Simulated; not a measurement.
# BGeP+ (doublet): one geometry, many settings

Aim: run BGeP+ (doublet) at one geometry under a spread of methods and options, and see what each costs and gives.

Computed with an electronic-structure code, Gaussian basis. Level: the settings change from run to run.

36 further runs of the same task are left out: 1 for a known fault of the program, 21 that didn't finish, 14 set aside as unsound or not needed.

## Step 1: The geometry

The geometry is a PBE0/def2-TZVP stationary point (not a proven minimum) of the parent state, kept for this charge and spin. No spin-orbit coupling is included. The filled d shell of Ge may be among the frozen orbitals whatever the setting's name suggests; the logs give the count.

3 atoms, charge 1, spin multiplicity 2.

Atoms are counted from 1 here; the program's logs count them from 0.

Bond lengths: B1–P2 1.899 Å, P2–Ge3 2.132 Å. Angles: B1–P2–Ge3 99.4°.

## Step 2: BCCD on UHF/cc-pVDZ

File in.yaml:

```yaml
crystal:
  periodic: [false, false, false]
  atoms:
    - {symbol: B, position_ang: [0.000000, -1.147784, 2.057616]}
    - {symbol: P, position_ang: [0.000000, 0.554167, 1.215154]}
    - {symbol: Ge, position_ang: [0.000000, -0.065473, -0.824378]}
basis:
  gaussian: {orbitals: cc-pVDZ}
total_charge: 1
magnetization: {spin_polarized: true, initial_magnetization: 1}
correlation: {method: bccd, electrons: outside_noble_gas}
scf: {lower_state_search: off}
```

On the command line:

```console
> dft run in.yaml --threads 1 --pin off --events-out ev --progress --plain --max-ram 2393MiB
```

Log, cut to the lines that bear on the results:

```text
Functional definition: HF
  name "HF"
  cite "Fock, Z. Phys. 61, 126 (1930) doi:10.1007/BF01340294"
  parent pbe
[...]
654 factors; integrals over basis functions are off by at most 9.9e-4 eV
[...]
mean field -66406.26141099 eV, -2440.3850950734 hartree, gradient 3.8e-6 eV, S^2 0.794987; 0 other end points of the search recorded, 0 dependent functions left out
20 core orbitals not correlated: weight in the atoms' cores, before any rotation towards them, 0.999 or more for the frozen orbitals, at most 0.000 for the correlated occupied ones
reference -66406.26141099 eV, -2440.3850950734 hartree; 6, 5 occupied and 33, 34 virtual orbitals, 654 factors
second order -5.93118177 eV of doubles, -0.00000000 eV of singles
cycle   1  -6.32748785 eV  change   -4.0e-1 eV  update   1.2e-1
[...]
cycle  17  -6.71814630 eV  change   -1.9e-6 eV  update   9.0e-6
Total energy: -66412.97955729 eV, -2440.6319823961 hartree
Checks for a lower state left out: stability, starts, cluster_reference, orbital_swaps, neighbouring_geometries, increment
```

Run time: 5.5 s. Hardware: 1 thread of AMD EPYC, shared host.

From the report: ⟨S²⟩ of the determinant 0.795 (pure doublet: 0.75); correlation -6.7181 eV; largest double amplitude 0.07.

## Step 3: CCSD(T) on ROHF/cc-pVDZ

Edit in.yaml of step 2 so:

```diff
@@ -9,4 +9,5 @@
 total_charge: 1
-magnetization: {spin_polarized: true, initial_magnetization: 1}
-correlation: {method: bccd, electrons: outside_noble_gas}
+magnetization: {spin_polarized: false, initial_magnetization: 1}
+correlation: {method: ccsd_t, electrons: outside_noble_gas}
 scf: {lower_state_search: off}
+output: {forces: true}
```

Same command.

Log, cut to the lines that bear on the results:

```text
Functional definition: HF
  name "HF"
  cite "Fock, Z. Phys. 61, 126 (1930) doi:10.1007/BF01340294"
  parent pbe
[...]
654 factors; integrals over basis functions are off by at most 9.9e-4 eV
[...]
mean field -66406.17568337 eV, -2440.3819446413 hartree, gradient 2.3e-6 eV, S^2 0.750000; 0 other end points of the search recorded, 0 dependent functions left out
20 core orbitals not correlated: weight in the atoms' cores, before any rotation towards them, 0.999 or more for the frozen orbitals, at most 0.000 for the correlated occupied ones
reference -66406.17568337 eV, -2440.3819446413 hartree; 6, 5 occupied and 33, 34 virtual orbitals, 654 factors
second order -5.96542061 eV of doubles, -0.03667233 eV of singles
cycle   1  -6.36018708 eV  change   -3.6e-1 eV  update   1.3e-1
[...]
cycle  19  -6.84412631 eV  change   -2.4e-7 eV  update   1.1e-6
perturbative correction -0.47149149 eV, -0.0173269926 hartree
[...]
Total energy: -66413.49130117 eV, -2440.6507886367 hartree
Atom 0 at     0.000000    -1.147784     2.057616 Å, force    -0.000000     1.757207    -1.166835 eV/Å
Atom 1 at     0.000000     0.554167     1.215154 Å, force    -0.000000    -0.867505     3.279448 eV/Å
Atom 2 at     0.000000    -0.065473    -0.824378 Å, force    -0.000000    -0.889702    -2.112613 eV/Å
Dipole moment:    -0.000000    -0.303612     0.275544 e Å
Checks for a lower state left out: starts, cluster_reference, orbital_swaps, neighbouring_geometries, increment
```

It took 13 s on 1 thread of AMD EPYC, shared host.

From the report: correlation -7.3156 eV; T1 0.044; largest double amplitude 0.07.

## Step 4: BCCD/cc-pVDZ

Edit in.yaml of step 3 so:

```diff
@@ -10,4 +10,4 @@
 magnetization: {spin_polarized: false, initial_magnetization: 1}
-correlation: {method: ccsd_t, electrons: outside_noble_gas}
-scf: {lower_state_search: off}
-output: {forces: true}
+hamiltonian: {xc: {name: r2SCAN}}
+correlation: {method: bccd, electrons: outside_noble_gas}
+scf: {omitted_lower_state_checks: [cluster_reference]}
```

Launched as before.

Log, cut to the lines that bear on the results:

```text
Functional definition: r2SCAN
  name "r2SCAN"
  cite "Furness, Kaplan, Ning, Perdew & Sun, J. Phys. Chem. Lett. 11, 8208 (2020) doi:10.1021/acs.jpclett.0c02405"
  cite "Furness, Kaplan, Ning, Perdew & Sun, J. Phys. Chem. Lett. 11, 9248 (2020) doi:10.1021/acs.jpclett.0c03077"
  parent r2scan
[...]
654 factors; integrals over basis functions are off by at most 9.9e-4 eV
[...]
mean field -66469.37502261 eV, -2442.7044775203 hartree, gradient 7.0e-6 eV, S^2 0.750000; 2 other end points of the search recorded, 0 dependent functions left out
20 core orbitals not correlated: weight in the atoms' cores, before any rotation towards them, 0.999 or more for the frozen orbitals, at most 0.000 for the correlated occupied ones
reference -66405.36579141 eV, -2440.3521816608 hartree; 6, 5 occupied and 33, 34 virtual orbitals, 654 factors
second order -6.72829723 eV of doubles, -0.42055580 eV of singles
cycle   1  -6.85627505 eV  change    2.8e-1 eV  update   1.5e-1
[...]
cycle  16  -7.35431074 eV  change    5.1e-6 eV  update   9.4e-6
Total energy: -66412.72010215 eV, -2440.6224475957 hartree
Checks for a lower state left out: cluster_reference
```

Wall time 17 s (1 thread of AMD EPYC, shared host).

From the report: correlation -7.3543 eV; largest double amplitude 0.07.

## Step 5: CISD/6-31G*

File in.yaml:

```yaml
crystal:
  periodic: [false, false, false]
  atoms:
    - {symbol: B, position_ang: [0.000000, -1.147784, 2.057616]}
    - {symbol: P, position_ang: [0.000000, 0.554167, 1.215154]}
    - {symbol: Ge, position_ang: [0.000000, -0.065473, -0.824378]}
basis:
  gaussian: {orbitals: "6-31G*"}
total_charge: 1
magnetization: {spin_polarized: false, initial_magnetization: 1}
correlation: {active_space: {ras: {orbitals: [5, 1, 43], electrons: 11, max_holes: 2, max_particles: 2}, fixed_orbitals: true}}
output: {forces: true}
```

The command is unchanged.

Log, cut to the lines that bear on the results:

```text
Functional definition: HF
  name "HF"
  cite "Fock, Z. Phys. 61, 126 (1930) doi:10.1007/BF01340294"
  parent pbe
[...]
617 factors; integrals over basis functions are off by at most 6.8e-4 eV
[...]
mean field -66398.59652120 eV, -2440.1034155688 hartree, gradient 5.4e-6 eV, S^2 0.750000; 6 other end points of the search recorded, 0 dependent functions left out
reference -66398.59652120 eV, -2440.1034155688 hartree; 26, 25 occupied and 43, 44 virtual orbitals, 617 factors
state -66404.61408594 eV, -2440.3245569941 hartree
[...]
Total energy: -66404.61408594 eV, -2440.3245569941 hartree
Atom 0 at     0.000000    -1.147784     2.057616 Å, force     0.000000     2.308486    -1.553194 eV/Å
Atom 1 at     0.000000     0.554167     1.215154 Å, force    -0.000000    -1.471581     3.180342 eV/Å
Atom 2 at     0.000000    -0.065473    -0.824378 Å, force     0.000000    -0.836905    -1.627148 eV/Å
Dipole moment:    -0.000000    -0.398764     0.329190 e Å
```

Run time: 33 s. Hardware: 1 thread of AMD EPYC, shared host; peak memory 0.31 GiB.

From the report: 63,842 determinants.

## Step 6: CASSCF(11,7)/cc-pVDZ

File in.yaml:

```yaml
crystal:
  periodic: [false, false, false]
  atoms:
    - {symbol: B, position_ang: [0.000000, -1.147784, 2.057616]}
    - {symbol: P, position_ang: [0.000000, 0.554167, 1.215154]}
    - {symbol: Ge, position_ang: [0.000000, -0.065473, -0.824378]}
basis:
  gaussian: {orbitals: cc-pVDZ}
total_charge: 1
magnetization: {spin_polarized: false, initial_magnetization: 1}
correlation: {active_space: {window: {electrons: 11, orbitals: 7}}}
```

Same command.

Log, cut to the lines that bear on the results:

```text
Functional definition: HF
  name "HF"
  cite "Fock, Z. Phys. 61, 126 (1930) doi:10.1007/BF01340294"
  parent pbe
[...]
654 factors; integrals over basis functions are off by at most 9.9e-4 eV
[...]
mean field -66406.17568337 eV, -2440.3819446413 hartree, gradient 2.3e-6 eV, S^2 0.750000; 8 other end points of the search recorded, 0 dependent functions left out
reference -66406.17568337 eV, -2440.3819446413 hartree; 26, 25 occupied and 33, 34 virtual orbitals, 654 factors
state -66406.65359679 eV, -2440.3995076354 hartree
Total energy: -66406.65359679 eV, -2440.3995076354 hartree
```

Run time: 42 s. Hardware: 1 thread of AMD EPYC, shared host.

From the report: 147 determinants; active occupations 2.00, 2.00, 2.00, 1.98, 1.93, 1.01, 0.08.

## Step 7: NEVPT2(7,7)/6-31G

Edit in.yaml of step 6 so:

```diff
@@ -7,5 +7,6 @@
 basis:
-  gaussian: {orbitals: cc-pVDZ}
+  gaussian: {orbitals: 6-31G, fitting: {mean_field: def2-universal-jkfit}}
 total_charge: 1
 magnetization: {spin_polarized: false, initial_magnetization: 1}
-correlation: {active_space: {window: {electrons: 11, orbitals: 7}}}
+correlation: {method: sc_nevpt2, electrons: outside_noble_gas, active_space: {window: {electrons: 7, orbitals: 7}}}
+output: {forces: true}
```

Launched as before.

Log, cut to the lines that bear on the results:

```text
Functional definition: HF
  name "HF"
  cite "Fock, Z. Phys. 61, 126 (1930) doi:10.1007/BF01340294"
  parent pbe
[...]
469 factors; integrals over basis functions are off by at most 2.2e-3 eV
[...]
mean field -66395.91201036 eV, -2440.0047616152 hartree, gradient 2.8e-6 eV, S^2 0.750000; 8 other end points of the search recorded, 0 dependent functions left out
reference -66395.91201036 eV, -2440.0047616152 hartree; 26, 25 occupied and 25, 26 virtual orbitals, 469 factors
state -66397.78291943 eV, -2440.0735162554 hartree
state -66397.78291943 eV, -2440.0735162554 hartree; corrected -66399.80493393 eV, -2440.1478239178 hartree
state -66397.40656709 eV, -2440.0596855619 hartree
state -66397.40656709 eV, -2440.0596855619 hartree; corrected -66399.73516108 eV, -2440.1452598126 hartree
state -66397.78291943 eV, -2440.0735162554 hartree; corrected -66399.80493393 eV, -2440.1478239178 hartree
[...]
Total energy: -66399.80493393 eV, -2440.1478239178 hartree
Atom 0 at     0.000000    -1.147784     2.057616 Å, force    -0.000000     1.240675    -0.660679 eV/Å
Atom 1 at     0.000000     0.554167     1.215154 Å, force     0.000000    -0.266071     3.740714 eV/Å
Atom 2 at     0.000000    -0.065473    -0.824378 Å, force     0.000000    -0.974604    -3.080034 eV/Å
Dipole moment:     0.000000    -0.372764     0.153000 e Å
```

It took 38 s on 1 thread of AMD EPYC, shared host.

From the report: 625 determinants; active occupations 1.96, 1.94, 1.93, 1.00, 0.07, 0.07, 0.03.

## Step 8: MP2 on ROHF/cc-pVDZ

File in.yaml:

```yaml
crystal:
  periodic: [false, false, false]
  atoms:
    - {symbol: B, position_ang: [0.000000, -1.147784, 2.057616]}
    - {symbol: P, position_ang: [0.000000, 0.554167, 1.215154]}
    - {symbol: Ge, position_ang: [0.000000, -0.065473, -0.824378]}
basis:
  gaussian: {orbitals: cc-pVDZ}
total_charge: 1
magnetization: {spin_polarized: false, initial_magnetization: 1}
correlation: {method: mp2, electrons: valence}
accuracy: high
output: {forces: true}
```

Same command.

Log, cut to the lines that bear on the results:

```text
Functional definition: HF
  name "HF"
  cite "Fock, Z. Phys. 61, 126 (1930) doi:10.1007/BF01340294"
  parent pbe
[...]
1223 factors; integrals over basis functions are off by at most 4.4e-9 eV
[...]
mean field -66406.17578494 eV, -2440.3819483741 hartree, gradient 4.6e-8 eV, S^2 0.750000; 8 other end points of the search recorded, 0 dependent functions left out
[...]
15 core orbitals not correlated: weight in the atoms' cores, before any rotation towards them, 1.000 or more for the frozen orbitals, at most 0.000 for the correlated occupied ones
reference -66406.17578494 eV, -2440.3819483741 hartree; 11, 10 occupied and 33, 34 virtual orbitals, 1223 factors
second order -6.42060341 eV of doubles, -0.03667501 eV of singles
[...]
Total energy: -66412.63306336 eV, -2440.6192489791 hartree
Atom 0 at     0.000000    -1.147784     2.057616 Å, force    -0.000000     2.307742    -1.550334 eV/Å
Atom 1 at     0.000000     0.554167     1.215154 Å, force     0.000000    -1.425408     3.333856 eV/Å
Atom 2 at     0.000000    -0.065473    -0.824378 Å, force    -0.000000    -0.882335    -1.783522 eV/Å
Dipole moment:    -0.000000    -0.320397     0.304762 e Å
```

It took 45 s on 1 thread of AMD EPYC, shared host.

## Step 9: BCCD(T) on UHF/cc-pVDZ

Edit in.yaml of step 8 so:

```diff
@@ -9,5 +9,4 @@
 total_charge: 1
-magnetization: {spin_polarized: false, initial_magnetization: 1}
-correlation: {method: mp2, electrons: valence}
-accuracy: high
-output: {forces: true}
+magnetization: {spin_polarized: true, initial_magnetization: 1}
+correlation: {method: bccd_t, electrons: outside_noble_gas}
+scf: {lower_state_search: light}
```

Same command.

Log, cut to the lines that bear on the results:

```text
Functional definition: HF
  name "HF"
  cite "Fock, Z. Phys. 61, 126 (1930) doi:10.1007/BF01340294"
  parent pbe
[...]
654 factors; integrals over basis functions are off by at most 9.9e-4 eV
[...]
mean field -66406.26141099 eV, -2440.3850950734 hartree, gradient 3.8e-6 eV, S^2 0.794987; 13 other end points of the search recorded, 0 dependent functions left out
determinant -66406.26141099 eV, -2440.3850950734 hartree, with singles and doubles -66413.01987290 eV, -2440.6334639673 hartree
determinant -66405.04042196 eV, -2440.3402245541 hartree, with singles and doubles -66411.48299379 eV, -2440.5769847020 hartree
determinant -66405.02093599 eV, -2440.3395084579 hartree, with singles and doubles -66411.48151707 eV, -2440.5769304333 hartree
determinant -66404.62908983 eV, -2440.3251083771 hartree, with singles and doubles -66410.48959155 eV, -2440.5404778429 hartree
determinant -66404.35778494 eV, -2440.3151381061 hartree, with singles and doubles -66411.07842050 eV, -2440.5621169078 hartree
20 core orbitals not correlated: weight in the atoms' cores, before any rotation towards them, 0.999 or more for the frozen orbitals, at most 0.000 for the correlated occupied ones
reference -66406.26141099 eV, -2440.3850950734 hartree; 6, 5 occupied and 33, 34 virtual orbitals, 654 factors
second order -5.93118177 eV of doubles, -0.00000000 eV of singles
cycle   1  -6.71067267 eV  change    4.8e-2 eV  update   2.5e-2
[...]
cycle  14  -6.71814824 eV  change   -3.3e-6 eV  update   8.6e-6
perturbative correction -0.51923031 eV, -0.0190813620 hartree
Total energy: -66413.49878954 eV, -2440.6510638294 hartree
```

Wall time 54 s (1 thread of AMD EPYC, shared host).

From the report: ⟨S²⟩ of the determinant 0.795 (pure doublet: 0.75); correlation -7.2374 eV; largest double amplitude 0.07.

## Step 10: CCSD(T) on UHF/cc-pVDZ

Edit in.yaml of step 9 so:

```diff
@@ -7,6 +7,5 @@
 basis:
-  gaussian: {orbitals: cc-pVDZ}
+  gaussian: {orbitals: cc-pVDZ, fitting: {mean_field: def2-universal-jkfit}}
 total_charge: 1
 magnetization: {spin_polarized: true, initial_magnetization: 1}
-correlation: {method: bccd_t, electrons: outside_noble_gas}
-scf: {lower_state_search: light}
+correlation: {method: ccsd_t, electrons: valence, diis_vectors: 1}
```

Same command.

Log, cut to the lines that bear on the results:

```text
Functional definition: HF
  name "HF"
  cite "Fock, Z. Phys. 61, 126 (1930) doi:10.1007/BF01340294"
  parent pbe
[...]
469 factors; integrals over basis functions are off by at most 3.1e-2 eV
[...]
mean field -66406.25879103 eV, -2440.3849987917 hartree, gradient 2.1e-6 eV, S^2 0.794950; 13 other end points of the search recorded, 0 dependent functions left out
determinant -66406.25879103 eV, -2440.3849987917 hartree, with singles and doubles -66413.46235164 eV, -2440.6497247613 hartree
determinant -66405.03820380 eV, -2440.3401430380 hartree, with singles and doubles -66411.92580925 eV, -2440.5932578699 hartree
determinant -66405.01870515 eV, -2440.3394264761 hartree, with singles and doubles -66411.92442901 eV, -2440.5932071468 hartree
determinant -66404.37706446 eV, -2440.3158466156 hartree, with singles and doubles -66410.74090960 eV, -2440.5497136108 hartree
determinant -66404.35539935 eV, -2440.3150504373 hartree, with singles and doubles -66411.52121370 eV, -2440.5783892576 hartree
15 core orbitals not correlated: weight in the atoms' cores, before any rotation towards them, 1.000 or more for the frozen orbitals, at most 0.000 for the correlated occupied ones
reference -66406.25879103 eV, -2440.3849987917 hartree; 11, 10 occupied and 33, 34 virtual orbitals, 469 factors
second order -6.38626466 eV of doubles, -0.00000000 eV of singles
cycle   1  -7.20448972 eV  change   -9.3e-4 eV  update   3.6e-3
[...]
cycle  18  -7.20803076 eV  change    1.4e-5 eV  update   2.5e-5
perturbative correction -0.49314622 eV, -0.0181227892 hartree
Total energy: -66413.95996801 eV, -2440.6680118253 hartree
```

Wall time 59 s (1 thread of AMD EPYC, shared host).

From the report: ⟨S²⟩ of the determinant 0.795 (pure doublet: 0.75); correlation -7.7012 eV; T1 0.028; largest double amplitude 0.07.

## Step 11: The runs in one table

Where basis and cores are those of an earlier RCCSDT(Q)/cc-pVDZ run (-66413.5890 eV), and the state is the same kind, the miss against it is given.

```csv
level,correlated,functions,energy (eV),from RCCSDT(Q) (meV),time
BCCD on UHF/cc-pVDZ,outside noble gas,59,-66412.9796,609.4,5.5 s
CCSD(T) on ROHF/cc-pVDZ,outside noble gas,59,-66413.4913,97.7,13 s
BCCD/cc-pVDZ (on r2SCAN orbitals),outside noble gas,59,-66412.7201,868.9,17 s
CISD/6-31G*,outside noble gas,69,-66404.6141,,33 s
"CASSCF(11,7)/cc-pVDZ",,59,-66406.6536,6935.4,42 s
"NEVPT2(7,7)/6-31G",outside noble gas,51,-66399.8049,,38 s
MP2 on ROHF/cc-pVDZ,valence,59,-66412.6331,,45 s
BCCD(T) on UHF/cc-pVDZ,outside noble gas,59,-66413.4988,90.2,54 s
CCSD(T) on UHF/cc-pVDZ,valence,59,-66413.9600,,59 s
```

## Step 12: Outcome

| quantity | value |
| --- | --- |
| runs | 9 |
| quickest | BCCD on UHF/cc-pVDZ, 5.5 s |
| slowest | CCSD(T) on UHF/cc-pVDZ, 59 s |

Total energies in different bases, with other cores or another treatment of relativity can't be set against each other. CCSD(T) on UHF/cc-pVDZ took 11 times as long as BCCD on UHF/cc-pVDZ; the jobs differ in more than the method. Among the correlated runs with a miss given, it spans +90 to +869 meV. Hartree-Fock, CASSCF and CASCI lack dynamic correlation by design. Cores frozen from Kohn-Sham orbitals shift the total energy.
